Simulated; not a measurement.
# HfO2: a trial structure relaxed, part 3 of 3

Where does HfO2 go from the start given, structure listed in a database for this formula (P2_1/c, No. 14)?

DFT PBE, scalar-relativistic, plane waves, PAW. Earlier steps stand in the parts before.

**4. Relaxing cell and atoms**

The input, input.yaml:

```yaml
crystal:
  lattice:
    - [5.1572532405, 0.0, 0.0]
    - [0.0, 5.2164707981, 0.0]
    - [-0.8909958419, 0.0, 5.2683247298]
  atoms:
    - { symbol: Hf, position: [0.2758458431, 0.4574454509, 0.7081820045] }
    - { symbol: Hf, position: [0.7241541569, 0.9574454509, 0.7918179955] }
    - { symbol: Hf, position: [0.7241541569, 0.5425545491, 0.2918179955] }
    - { symbol: Hf, position: [0.2758458431, 0.0425545491, 0.2081820045] }
    - { symbol: O, position: [0.4486999326, 0.7424274003, 0.9775734347] }
    - { symbol: O, position: [0.5513000674, 0.2424274003, 0.5224265653] }
    - { symbol: O, position: [0.5513000674, 0.2575725997, 0.0224265653] }
    - { symbol: O, position: [0.4486999326, 0.7575725997, 0.4775734347] }
    - { symbol: O, position: [0.0680580193, 0.3305787098, 0.346611967] }
    - { symbol: O, position: [0.9319419807, 0.8305787098, 0.153388033] }
    - { symbol: O, position: [0.9319419807, 0.6694212902, 0.653388033] }
    - { symbol: O, position: [0.0680580193, 0.1694212902, 0.846611967] }
basis:
  ecutwfc: 420
kpoints:
  mp_grid: { grid: [6, 6, 6] }
hamiltonian:
  xc: pbe
scf:
  occupations: { method: gaussian, width: 0.02 }
output:
  forces: true
  stress: true
  eigenvalues: true
relax:
  adjacent_minimum: "off"
  f_tol: 0.01
  max_steps: 80
  cell: { stress_tol: 0.05 }
```

On the command line:

```sh
dft run input.yaml --threads 1 --pin off --max-ram 2560MiB --backend cpu --events-out ev --progress --plain --runs-dir out
```

What it wrote:

```text
Warning: RAYON_NUM_THREADS=1 ignored (pool sized by the plan → 1); use --threads N
Engine: dft, x86_64-unknown-linux-gnu
Pseudopotentials: kind: paw
Pseudopotential: Hf, paw, valence charge 26, recommended cutoff 420 eV (normal), Hf.paw
Pseudopotential: O, paw, valence charge 6, recommended cutoff 420 eV (normal), O.paw
Functional definition: PBE
  parameter kappa = 0.804
  parameter beta = 0.06672455060314922
  exchange = pbe_x(kappa = kappa, mu = beta*pi^2/3)
  correlation = pbe_c(beta = beta)
Crystal: 12 atoms, lattice volume = 141.732 Å³
Basis set: ecut = 420 eV, 2773 PW (Γ), exchange–correlation on 72×72×72 points (8 copies of the dense FFT grid, shifted against one another)
Bands: 92, of which v1, the nominal top of the filled ones, is band 76 counted from 1 (75 counted from 0)
Symmetry: 4 space group operations
Space group: P21/c (ITA 14), of the structure as read, at distance tolerance 5.2e-5 Å
k-points: 80 of 216
Non-local potential: Hf, projectors of the file, l = 0: 3, l = 1: 2, l = 2: 2, l = 3: 3
Non-local potential: O, projectors of the file, l = 0: 2, l = 1: 2, l = 2: 1
PAW form: soft (Blöchl's): semilocal exchange-correlation on the pseudo side does not see the compensation charge
PAW one-centre angular grid: Hf, 590 points (default); XC on 64 Gauss nodes
PAW one-centre angular grid: O, 110 points (default); XC on 64 Gauss nodes
Initial density: superposition of atomic densities (neutral atoms: chi_scale 0, normalization atom), corrected by the library's trained network
Initial wavefunctions: pseudopotential atomic-orbital guess
Functional: x = pbe(κ = 0.804, μ = 0.2195149727645171), c = pbe(β = 0.06672455060314922)
SCF iter   1: F=—  HF=-67446.717327 eV  |F-HF|=—  |Δ(HF+E_count)|=         —  Δρ=2.84e-3  dr2=4.62e-3  ethr=1.77e-3  ⟨swp⟩=5.9  Hψ=22674  notcnv=0  defer=347
preconditioner: auto → Resta (q_TF=auto, 2.760 Å⁻¹)  ε∞=5.3  [insulator: Δε(μ)=4.039 eV  Ē_g=18.101 eV  σ=0.020 eV  W_gap=1.00  n_scr=52 (ndim 8)  ℏωp=37.4 eV  f_vac=0.080  D(μ)=0.00/eV (n_scr^D=0)  ε∞_Penn≈5.3]
SCF iter   2: F=—  HF=-67446.718776 eV  |F-HF|=—  |Δ(HF+E_count)|=   1.45e-3  Δρ=1.46e-3  dr2=1.03e-3  ethr=3.04e-6  ⟨swp⟩=2.0  Hψ=14569  notcnv=0  defer=761
SCF iter   3: F=—  HF=-67446.719559 eV  |F-HF|=—  |Δ(HF+E_count)|=   7.83e-4  Δρ=5.32e-4  dr2=2.48e-4  ethr=6.76e-7  ⟨swp⟩=2.0  Hψ=11252  notcnv=0  defer=761
SCF iter   4: F=—  HF=-67446.719685 eV  |F-HF|=—  |Δ(HF+E_count)|=   1.26e-4  Δρ=1.06e-4  dr2=1.46e-5  ethr=1.63e-7  ⟨swp⟩=2.0  Hψ=11362  notcnv=0  defer=761
SCF iter   5: F=—  HF=-67446.719646 eV  |F-HF|=—  |Δ(HF+E_count)|=   3.92e-5  Δρ=4.83e-5  dr2=3.49e-6  ethr=9.61e-9  ⟨swp⟩=2.0  Hψ=11395  notcnv=0  defer=761
SCF iter   6: F=—  HF=-67446.719647 eV  |F-HF|=—  |Δ(HF+E_count)|=   9.12e-7  Δρ=2.06e-5  dr2=4.95e-7  ethr=2.30e-9  ⟨swp⟩=2.0  Hψ=11391  notcnv=0  defer=761
SCF iter   7: F=-67446.719647 eV  HF=-67446.719647 eV  |F-HF|=8.28e-8  |Δ(HF+E_count)|=   9.36e-8  Δρ=6.93e-6  dr2=7.45e-8  ethr=6.58e-11  ⟨swp⟩=10.2  Hψ=33223  notcnv=0
SCF 1 converged in 7 iterations: F = -67446.719647 eV  dr2 = 7.45e-8
relax step   1: F+E_penalty+E_count = -67446.71964719 eV  Δ(F+E_penalty+E_count) = +0.000e0 eV  max|allowed force component| = 1.528e-2 eV/Å  Δτ_max = 0.0000 Å  P = +0.120 GPa  Ω = 141.732 Å³  (7 SCF iters, dr2 threshold 1.00e-7 eV, accepted)
Crystal: 12 atoms, lattice volume = 141.880 Å³
Initial density: handed on by an earlier stage of this run
Initial wavefunctions: those handed on with the density
iter 1 solved again at ethr=4.58e-8 eV; its pass at ethr=3.10e-3 eV (dr2=6.96e-5 eV) is discarded
SCF iter   1: F=—  HF=-67446.718943 eV  |F-HF|=—  |Δ(HF+E_count)|=         —  Δρ=3.41e-4  dr2=6.53e-5  ethr=4.58e-8  ⟨swp⟩=4.2  Hψ=33368  notcnv=0
preconditioner: auto → Resta (q_TF=auto, 2.760 Å⁻¹)  ε∞=5.3  [insulator: Δε(μ)=4.031 eV  Ē_g=18.097 eV  σ=0.020 eV  W_gap=1.00  n_scr=52 (ndim 8)  ℏωp=37.4 eV  f_vac=0.083  D(μ)=0.00/eV (n_scr^D=0)  ε∞_Penn≈5.3]
SCF iter   2: F=—  HF=-67446.718894 eV  |F-HF|=—  |Δ(HF+E_count)|=   4.85e-5  Δρ=1.87e-4  dr2=2.18e-5  ethr=4.29e-8  ⟨swp⟩=1.0  Hψ=7360  notcnv=0
SCF iter   3: F=—  HF=-67446.718901 eV  |F-HF|=—  |Δ(HF+E_count)|=   6.71e-6  Δρ=3.27e-5  dr2=1.66e-6  ethr=1.43e-8  ⟨swp⟩=2.0  Hψ=11432  notcnv=0
SCF iter   4: F=—  HF=-67446.718901 eV  |F-HF|=—  |Δ(HF+E_count)|=   1.82e-7  Δρ=1.71e-5  dr2=4.36e-7  ethr=1.09e-9  ⟨swp⟩=2.0  Hψ=13429  notcnv=0
SCF iter   5: F=-67446.718901 eV  HF=-67446.718901 eV  |F-HF|=1.24e-8  |Δ(HF+E_count)|=   2.06e-7  Δρ=9.10e-6  dr2=1.01e-7  ethr=1.15e-10  ⟨swp⟩=8.5  Hψ=33172  notcnv=0
SCF 2 converged in 5 iterations: F = -67446.718901 eV  dr2 = 1.01e-7
relax step   2: F+E_penalty+E_count = -67446.71890085 eV  Δ(F+E_penalty+E_count) = +7.463e-4 eV  max|allowed force component| = 1.670e-2 eV/Å  Δτ_max = 0.0027 Å  P = -0.044 GPa  Ω = 141.880 Å³  energy of the carried Pulay correction = -7.108e-4 eV  (5 SCF iters, dr2 threshold 1.74e-7 eV, rejected (line search))
Crystal: 12 atoms, lattice volume = 141.843 Å³
iter 1 solved again at ethr=1.01e-8 eV; its pass at ethr=3.10e-3 eV (dr2=1.54e-5 eV) is discarded
SCF iter   1: F=—  HF=-67446.719396 eV  |F-HF|=—  |Δ(HF+E_count)|=         —  Δρ=1.77e-4  dr2=1.57e-5  ethr=1.01e-8  ⟨swp⟩=3.2  Hψ=32012  notcnv=0
preconditioner: auto → Resta (q_TF=auto, 2.760 Å⁻¹)  ε∞=5.3  [insulator: Δε(μ)=4.030 eV  Ē_g=18.098 eV  σ=0.020 eV  W_gap=1.00  n_scr=52 (ndim 8)  ℏωp=37.4 eV  f_vac=0.083  D(μ)=0.00/eV (n_scr^D=0)  ε∞_Penn≈5.3]
SCF iter   2: F=—  HF=-67446.719349 eV  |F-HF|=—  |Δ(HF+E_count)|=   4.69e-5  Δρ=9.55e-5  dr2=4.87e-6  ethr=1.01e-8  ⟨swp⟩=1.0  Hψ=7360  notcnv=0
SCF iter   3: F=—  HF=-67446.719350 eV  |F-HF|=—  |Δ(HF+E_count)|=   9.47e-7  Δρ=1.23e-5  dr2=2.21e-7  ethr=3.20e-9  ⟨swp⟩=2.0  Hψ=12144  notcnv=0
SCF iter   4: F=—  HF=-67446.719350 eV  |F-HF|=—  |Δ(HF+E_count)|=   1.62e-7  Δρ=8.65e-6  dr2=9.58e-8  ethr=1.45e-10  ⟨swp⟩=2.0  Hψ=13440  notcnv=0
SCF iter   5: F=—  HF=-67446.719350 eV  |F-HF|=—  |Δ(HF+E_count)|=   4.39e-8  Δρ=2.37e-6  dr2=7.48e-9  ethr=6.30e-11  ⟨swp⟩=2.0  Hψ=13440  notcnv=0
SCF iter   6: F=—  HF=-67446.719350 eV  |F-HF|=—  |Δ(HF+E_count)|=   5.66e-9  Δρ=9.03e-7  dr2=1.26e-9  ethr=4.92e-12  ⟨swp⟩=2.0  Hψ=12981  notcnv=0
SCF iter   7: F=—  HF=-67446.719350 eV  |F-HF|=—  |Δ(HF+E_count)|=  4.22e-10  Δρ=5.21e-7  dr2=3.52e-10  ethr=1.00e-12  ⟨swp⟩=2.0  Hψ=11945  notcnv=0
SCF iter   8: F=-67446.719350 eV  HF=-67446.719350 eV  |F-HF|=2.91e-11  |Δ(HF+E_count)|=  1.16e-10  Δρ=1.29e-7  dr2=3.82e-11  ethr=1.00e-12  ⟨swp⟩=7.0  Hψ=29947  notcnv=0
SCF 3 converged in 8 iterations: F = -67446.719350 eV  dr2 = 3.82e-11
relax step   3: F+E_penalty+E_count = -67446.71935031 eV  Δ(F+E_penalty+E_count) = +2.969e-4 eV  max|allowed force component| = 1.142e-2 eV/Å  Δτ_max = 0.0016 Å  P = -0.014 GPa  Ω = 141.843 Å³  energy of the carried Pulay correction = -5.348e-4 eV  (8 SCF iters, accepted)
[... 11 lines left out ...]
relax step   4: F+E_penalty+E_count = -67446.71947740 eV  Δ(F+E_penalty+E_count) = -1.271e-4 eV  max|allowed force component| = 1.373e-2 eV/Å  Δτ_max = 0.0098 Å  P = +0.053 GPa  Ω = 141.858 Å³  energy of the carried Pulay correction = -6.034e-4 eV  (7 SCF iters, dr2 threshold 8.15e-9 eV, accepted)
[... 10 lines left out ...]
relax step   5: F+E_penalty+E_count = -67446.71923165 eV  Δ(F+E_penalty+E_count) = +2.458e-4 eV  max|allowed force component| = 7.747e-3 eV/Å  Δτ_max = 0.0040 Å  P = -0.019 GPa  Ω = 141.926 Å³  energy of the carried Pulay correction = -9.319e-4 eV  (6 SCF iters, dr2 threshold 2.02e-8 eV, accepted)
Initial wavefunctions: pseudopotential atomic-orbital guess (no wavefunctions were taken with the density)
iter 1 solved again at ethr=6.88e-8 eV; its pass at ethr=3.10e-3 eV (dr2=1.05e-4 eV) is discarded
SCF iter   1: F=—  HF=-67446.720171 eV  |F-HF|=—  |Δ(HF+E_count)|=         —  Δρ=2.88e-5  dr2=7.79e-8  ethr=6.88e-8  ⟨swp⟩=3.9  Hψ=45776  notcnv=0
SCF iter   2: F=—  HF=-67446.720136 eV  |F-HF|=—  |Δ(HF+E_count)|=   3.51e-5  Δρ=1.45e-5  dr2=2.34e-8  ethr=5.12e-11  ⟨swp⟩=3.0  Hψ=16140  notcnv=0
SCF iter   3: F=—  HF=-67446.720138 eV  |F-HF|=—  |Δ(HF+E_count)|=   1.90e-6  Δρ=5.73e-6  dr2=3.26e-9  ethr=1.54e-11  ⟨swp⟩=2.0  Hψ=11362  notcnv=0
SCF iter   4: F=—  HF=-67446.720138 eV  |F-HF|=—  |Δ(HF+E_count)|=   3.30e-7  Δρ=3.74e-7  dr2=1.70e-10  ethr=2.15e-12  ⟨swp⟩=2.0  Hψ=12160  notcnv=0
SCF iter   5: F=-67446.720138 eV  HF=-67446.720138 eV  |F-HF|=1.31e-10  |Δ(HF+E_count)|=  5.82e-11  Δρ=2.20e-7  dr2=8.01e-11  ethr=1.00e-12  ⟨swp⟩=4.4  Hψ=26100  notcnv=0
SCF 6 converged in 5 iterations: F = -67446.720138 eV  dr2 = 8.01e-11
relax step   6: F+E_penalty+E_count = -67446.72013811 eV  Δ(F+E_penalty+E_count) = -9.065e-4 eV  max|allowed force component| = 7.762e-3 eV/Å  Δτ_max = 0.0000 Å  P = -0.008 GPa  Ω = 141.926 Å³  stress off target by 1.20e-2 GPa  SCF on the basis re-selected at this cell (its energy is not comparable with the rows above)  (5 SCF iters)
basis re-selected at this cell: Δ(F+E_penalty+E_count) = -9.065e-4 eV, ΔP = +0.011 GPa vs the last step (what re-selecting the basis moved, of the pressure what is left beyond the Pulay correction that the steps carried, after the strain that the cell walked since its last selection, with what the two solves' SCF thresholds leave and, on support functions, any second-order correction that the steps lacked; it is no measure of the basis error at this ecutwfc). This SCF's stress stands 1.20e-2 GPa from its target on what of the cell is left free (relax.cell.stress_tol is 5.00e-2 GPa) and its largest allowed force component is 7.76e-3 eV/Å (relax.f_tol is 1.00e-2 eV/Å): within both
SCF converged after 5 iterations
Free energy (F): -67446.720138 eV
Harris-Foulkes:  -67446.720138 eV  (|F-HF|=1.31e-10)
Internal energy: -67446.720138 eV  (E = F + TS)
E sigma→0 (E₀):  -67446.720138 eV
Fermi energy:    15.713121 eV
--- Per-component energies (eV) ---
  E_band       = -66.022244
  E_kinetic    = 3083.547219
  E_local      = -24890.855213  (includes V_loc(G=0)·N_el)
  E_nonlocal   = -4588.412658
  E_hartree    = 11365.725413
  E_xc         = -1789.849928
  E_vxc        = -1817.414731  (∫ρ·V_xc dr)
  E_paw        = -28972.818030  (= ΣΔE_a)
  E_vpaw       = 5415.641702  (= ΣTr[D̂ρ^β])
  E_aug_tail   = 0.019861  (compensation charges beyond the density's cutoff)
  E_ewald      = -21654.076803
  E_smearing   = -0.000000  (= −TS)
  E_closure    = -0.000000  (closes the sum)
  Σ components = -67446.720138   (vs F -67446.720138, Δ=0.00e0)
--- Forces (eV/Å), atoms counted from 1 ---
  atom   1  Hf    -0.00480999    -0.00776229    -0.00185909
  atom   2  Hf     0.00480999    -0.00776229     0.00185909
  atom   3  Hf     0.00480999     0.00776229     0.00185909
  atom   4  Hf    -0.00480999     0.00776229    -0.00185909
  atom   5  O      0.00209021     0.00057722     0.00179607
  atom   6  O     -0.00209021     0.00057722    -0.00179607
  atom   7  O     -0.00209021    -0.00057722    -0.00179607
  atom   8  O      0.00209021    -0.00057722     0.00179607
  atom   9  O      0.00293878    -0.00288953    -0.00040222
  atom  10  O     -0.00293878    -0.00288953     0.00040222
  atom  11  O     -0.00293878     0.00288953     0.00040222
  atom  12  O      0.00293878     0.00288953    -0.00040222
  max |Σ_I F_I| component: 8.67e-19 eV/Å
--- Stress (GPa, compression-positive) ---
       -0.004666       0.000000      -0.004535
        0.000000      -0.012012       0.000000
       -0.004535       0.000000      -0.005983
  P = ⅓ Tr σ = -0.0076 GPa (-0.076 kbar)
--- Band table (eV; the first three rows and the last of 80) ---
  k-point 0: bands = ["-46.7725", "-46.7548", "-46.7523", "-46.7517", "-15.8125", "-15.7868", "-15.7602", "-15.5952", "-15.5287", "-15.4958", "-15.4723", "-15.4377", "-15.4101", "-15.4100", "-15.3591", "-15.3084", "-4.2921", "-2.9998", "-2.8840", "-2.8322", "-2.4073", "-2.3959", "-2.2950", "-2.2056", "3.3357", "3.3445", "3.3474", "3.3477", "3.3547", "3.3554", "3.3611", "3.3643", "3.3656", "3.3667", "3.3691", "3.3709", "3.3730", "3.3733", "3.3750", "3.3792", "3.3853", "3.3856", "3.3871", "3.3896", "3.3935", "3.3988", "3.4025", "3.4106", "3.4185", "3.4305", "3.4425", "3.4771", "8.3166", "8.4216", "8.9315", "9.1450", "9.2392", "9.5713", "10.3322", "10.6395", "10.8097", "10.9820", "11.0049", "11.1343", "11.6658", "11.8265", "11.8442", "11.8992", "12.0776", "12.5701", "12.5774", "12.6930", "13.1402", "13.1943", "13.4848", "13.6943", "18.2194", "18.6864", "18.7930", "19.1418", "19.3191", "19.4473", "19.6378", "19.8494", "20.0885", "20.2392", "20.6996", "20.8933", "21.1220", "21.5228", "21.8357", "22.3221"]
  k-point 1: bands = ["-46.7713", "-46.7558", "-46.7523", "-46.7519", "-15.7961", "-15.7613", "-15.7494", "-15.6122", "-15.5459", "-15.4873", "-15.4686", "-15.4538", "-15.4108", "-15.4020", "-15.3630", "-15.3328", "-4.1908", "-2.9728", "-2.9221", "-2.8270", "-2.4871", "-2.3798", "-2.3331", "-2.2195", "3.3352", "3.3439", "3.3457", "3.3486", "3.3529", "3.3553", "3.3633", "3.3643", "3.3660", "3.3669", "3.3689", "3.3697", "3.3711", "3.3746", "3.3756", "3.3821", "3.3837", "3.3851", "3.3880", "3.3916", "3.3927", "3.3953", "3.4072", "3.4099", "3.4186", "3.4296", "3.4404", "3.4710", "8.3998", "8.5588", "9.1097", "9.1881", "9.3584", "9.6327", "10.2221", "10.5566", "10.6409", "10.8723", "11.1230", "11.2091", "11.5054", "11.6425", "11.9131", "12.0234", "12.0959", "12.3933", "12.4747", "12.8015", "13.0070", "13.1144", "13.3882", "13.5914", "18.2490", "18.6287", "18.6907", "19.2524", "19.4119", "19.4679", "19.9188", "20.0241", "20.0255", "20.3529", "20.5816", "20.9104", "21.3045", "21.5562", "21.7608", "22.3516"]
  k-point 2: bands = ["-46.7679", "-46.7588", "-46.7523", "-46.7522", "-15.7502", "-15.7212", "-15.6960", "-15.6398", "-15.6049", "-15.5002", "-15.4587", "-15.4559", "-15.4193", "-15.3938", "-15.3832", "-15.3728", "-3.9113", "-3.1409", "-2.9042", "-2.8198", "-2.5113", "-2.4147", "-2.3980", "-2.2721", "3.3345", "3.3384", "3.3491", "3.3508", "3.3511", "3.3566", "3.3600", "3.3630", "3.3655", "3.3672", "3.3687", "3.3712", "3.3732", "3.3734", "3.3763", "3.3803", "3.3812", "3.3866", "3.3866", "3.3870", "3.3974", "3.4010", "3.4120", "3.4139", "3.4199", "3.4267", "3.4351", "3.4547", "8.6524", "8.9463", "9.2285", "9.4033", "9.7578", "9.9111", "9.9149", "10.1768", "10.3169", "10.9057", "11.1157", "11.2108", "11.3699", "11.5022", "11.7293", "11.8752", "12.1833", "12.2999", "12.3815", "12.7197", "12.9367", "13.0869", "13.1513", "13.3531", "18.3154", "18.4867", "18.7406", "19.0479", "19.5624", "19.6927", "20.1429", "20.1887", "20.3750", "20.4465", "20.6882", "20.9923", "21.3645", "21.6741", "21.9340", "22.3455"]
  k-point 79: bands = ["-46.7605", "-46.7605", "-46.7551", "-46.7551", "-15.7907", "-15.7907", "-15.7653", "-15.7653", "-15.4728", "-15.4728", "-15.4105", "-15.4105", "-15.4064", "-15.4064", "-15.3501", "-15.3501", "-3.4417", "-3.4417", "-3.1384", "-3.1384", "-2.3213", "-2.3213", "-2.2902", "-2.2902", "3.3440", "3.3440", "3.3484", "3.3484", "3.3570", "3.3570", "3.3570", "3.3570", "3.3720", "3.3720", "3.3723", "3.3723", "3.3747", "3.3747", "3.3808", "3.3808", "3.3828", "3.3828", "3.3829", "3.3829", "3.3928", "3.3928", "3.4065", "3.4065", "3.4223", "3.4223", "3.4372", "3.4372", "9.2954", "9.2954", "9.5127", "9.5127", "9.8399", "9.8399", "10.1584", "10.1584", "10.9152", "10.9152", "10.9801", "10.9801", "11.3876", "11.3876", "11.4306", "11.4306", "12.1184", "12.1184", "12.5084", "12.5084", "12.6607", "12.6607", "12.9590", "12.9590", "18.1788", "18.1788", "18.8665", "18.8665", "19.3196", "19.3196", "19.6907", "19.6907", "20.4871", "20.4871", "20.5918", "20.5918", "21.7963", "21.7963", "22.5734", "22.5734"]
--- Relaxed structure (5 steps of the walk, 4 accepted, 1 SCFs on fresh bases) ---
  F+E_penalty+E_count = -67446.72013811 eV   max|allowed force component| = 7.762e-3 eV/Å   (the final SCF, on the basis selected at the relaxed cell)
  cell:  # Å, volume = 141.9262 Å³
    - [5.160816168590223, 0.0, -0.002698360751765369]
    - [0.0, 5.212035748007097, 0.0]
    - [-0.8943678684383242, 0.0, 5.276856939118816]
  atoms:
    - { symbol: Hf, position: [0.27575451722265687, 0.45723223954538184, 0.7083815606486144] }
    - { symbol: Hf, position: [0.724245482777343, 0.9572322395453821, 0.7916184393513854] }
    - { symbol: Hf, position: [0.7242454827773429, 0.5427677604546179, 0.29161843935138543] }
    - { symbol: Hf, position: [0.27575451722265687, 0.042767760454618074, 0.20838156064861438] }
    - { symbol: O, position: [0.4491087587516061, 0.742795133125711, 0.9766232808565216] }
    - { symbol: O, position: [0.5508912412483937, 0.2427951331257111, 0.5233767191434778] }
    - { symbol: O, position: [0.5508912412483938, 0.25720486687428884, 0.023376719143478004] }
    - { symbol: O, position: [0.4491087587516062, 0.7572048668742887, 0.476623280856522] }
    - { symbol: O, position: [0.06720738876219787, 0.32874211340212045, 0.34838698442712585] }
    - { symbol: O, position: [0.9327926112378021, 0.8287421134021203, 0.1516130155728741] }
    - { symbol: O, position: [0.9327926112378021, 0.6712578865978793, 0.651613015572874] }
    - { symbol: O, position: [0.06720738876219784, 0.1712578865978795, 0.8483869844271257] }
```

It took 3.3 min on 1 thread of Intel Xeon 6975P-C (Granite Rapids), shared host; peak memory 0.95 GiB.

Relaxation path:

| step | energy from step 1 (eV/cell) | largest force component (eV/Å) | pressure (GPa) | volume (Å³) |
| --- | --- | --- | --- | --- |
| 1 | 0.0000 | 0.0153 | 0.12 | 141.73 |
| 2 | 0.0007 | 0.0167 | -0.04 | 141.88 |
| 3 | 0.0003 | 0.0114 | -0.01 | 141.84 |
| 4 | 0.0002 | 0.0137 | 0.05 | 141.86 |
| 5 | 0.0004 | 0.0077 | -0.02 | 141.93 |
| 6 | -0.0005 | 0.0078 | -0.01 | 141.93 |

Step 1 is the start. Step 6 repeats the geometry before it on a plane-wave basis chosen anew for that cell, so its energy need not be comparable with the rows above. Step 2 was tried and not accepted.

|  | before | after | change |
| --- | --- | --- | --- |
| a (Å) | 5.157 | 5.161 | +0.1 % |
| b (Å) | 5.216 | 5.212 | -0.1 % |
| c (Å) | 5.343 | 5.352 | +0.2 % |
| β (°) | 99.60 | 99.65 | +0.1 % |
| volume (Å³/atom) | 11.81 | 11.83 | +0.1 % |
| shortest distance (Å) | 2.054 | 2.052 | -0.1 % |
| space group (0.01 Å) | P2_1/c | P2_1/c | same |

Forces and stress were held to the start's 4 operations: a distortion of lower symmetry was not tested.

**5. Results**

What follows sums up all 3 parts. Changes of volume or cell count from the first structure of part 1.

Formation energies count from the elements, computed with the same settings in runs not shown here.

```
                          quantity                                                                      value
                              cell  a = 5.161 Å, b = 5.212 Å, c = 5.352 Å, α = 90.00°, β = 99.65°, γ = 90.00°
                       space group                                                            P2_1/c (No. 14)
                            volume                                                              11.83 Å³/atom
                   gap on the mesh                                                                    4.04 eV
formation energy from the elements                                                             -3.461 eV/atom
```

**Reading.** The space group stayed P2_1/c, and from the first guess the volume went from 11.38 to 11.83 Å³/atom. With -3.46 eV/atom it lies under the elements, which doesn't yet make it stable against other compounds of them. These runs have no spin-orbit coupling; with Hf it would split and shift bands.
